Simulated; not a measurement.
**Au in [Xe] 4f14 5d10 6s1: an all-electron calculation**

What are the levels of neutral gold, how large are its shells, and how does its energy divide?

The numbers are computed with a radial shooting solver on a logarithmic mesh, Libxc functionals (scalar-relativistic Kohn-Sham, MS2 meta-GGA, spin-polarised, spherical densities, finite nucleus; open shells are filled with parallel spins first), except any that are marked as measured or tabulated.

**1. What is computed**

* element: gold (Z = 79)
* charge: 0
* electrons: 79
* configuration: [Xe] 4f14 5d10 6s1
* nuclear rms radius: 5.4371 fm

The outer shells:

Au
```
[Xe] core
4f [↑↓][↑↓][↑↓][↑↓][↑↓][↑↓][↑↓]
5d [↑↓][↑↓][↑↓][↑↓][↑↓]
6s [↑ ]
```

**2. Self-consistent calculation**

Settings of this run:

```text
Z 79
configuration [Xe] 4f14 5d10 6s1
relativity scalar-relativistic
functional ms2,regtpss
spin polarised
nucleus finite rms 5.4371 fm
c 137.035999084
```

What does the calculation give?

**Answer**, as computed:

```
                        quantity                   value
                    total energy     -19007.1092 hartree
exchange-correlation share of it                  1.90 %
                            −T/E                  1.1183
          highest occupied level        6s up, -6.044 eV
    most extended occupied level  6s up, <r> = 2.86 bohr
 radius at density 0.001 e/bohr³               4.27 bohr
    maxima of the radial density                       4
         ionisation energy, NIST         9.226 (exp.) eV
```

The radial density shows 4 maxima for 6 occupied principal shells; where shells overlap, one shows as a shoulder or not at all. −T/E is 1.118: with relativity the kinetic term as defined here no longer equals −E. The top level binds by 6.044 eV, 66 % of the NIST ionisation energy of 9.226 eV; the potential of a semilocal functional falls off too fast, so its top eigenvalue is too shallow. 

**Sources of the measured values.**

From NIST: ionisation energy of Au 9.22555 eV.

The run behind this took 0.24 s (wall time) on one thread (processor not recorded).
